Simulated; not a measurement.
**Mn2Ge: the effect of target pressure**

The system is Mn2Ge.

```
Ge Mn
1.0
     0.00000    2.73096    2.73096
     2.73096    0.00000    2.73096
     2.73096    2.73096    0.00000
Ge Mn
1 2
Direct
  0.75000 0.75000 0.75000
  0.25000 0.25000 0.25000
  0.00000 0.00000 0.00000
```

The cell comes from a database or a generator and needn't be the stable form of this composition.

Alike in all runs:

- Program: an electronic-structure code
- Task: relaxation of cell and atoms
- Functional: PBEsol
- Potentials or basis: built-in PAW
- Cutoff: 420 eV (not typed: the program's choice for these potentials)
- k mesh: 8 × 8 × 8
- Occupations: fermi-dirac, width 0.05 eV
- Spin: collinear spin, ferromagnetic start
- Starting moments: [0.0, 4.0, 4.0] μB

Each run relaxes the cell or the atoms first.

```tsv
target pressure	relaxed volume (Å³/atom)
0 GPa	13.58
2 GPa	?
5 GPa	13.06
10 GPa	12.67
20 GPa	12.08
```

Question: What does the run with target pressure 2 GPa give?

Answer: Relaxed volume 13.35 Å³/atom.

Worked out: In Murnaghan's law V^(-B') rises as a straight line in P. The other rows fit best with B' = 6.6, V0 = 13.58 Å³/atom and B0 = 113 GPa, which gives 13.35 Å³/atom at 2 GPa, against the run's 13.35.

Caveats: the plane-wave basis is chosen anew once the cell has moved, so the energies of steps on either side of that aren't comparable; the PAW data sets come from PBE, with cores solved anew for the run's functional, which leaves a small shift of forces and pressure; the starting moments weren't kept; the moment fell far below its start of 4 μB, so a state of higher moment may lie lower in energy (some runs).

Time and hardware: 5 timed runs behind this (PBEsol cell relaxation; inputs of 3 atoms) needed 19 to 43 s of wall time each (median 38 s), on 2 threads of Arm Neoverse V2. Launch command: `dft run input.yaml --threads 2 --pin off --max-ram 5632MiB --backend cpu --events-out ev --progress --plain --runs-dir out`. The hosts were shared with other jobs. The program was a development build.
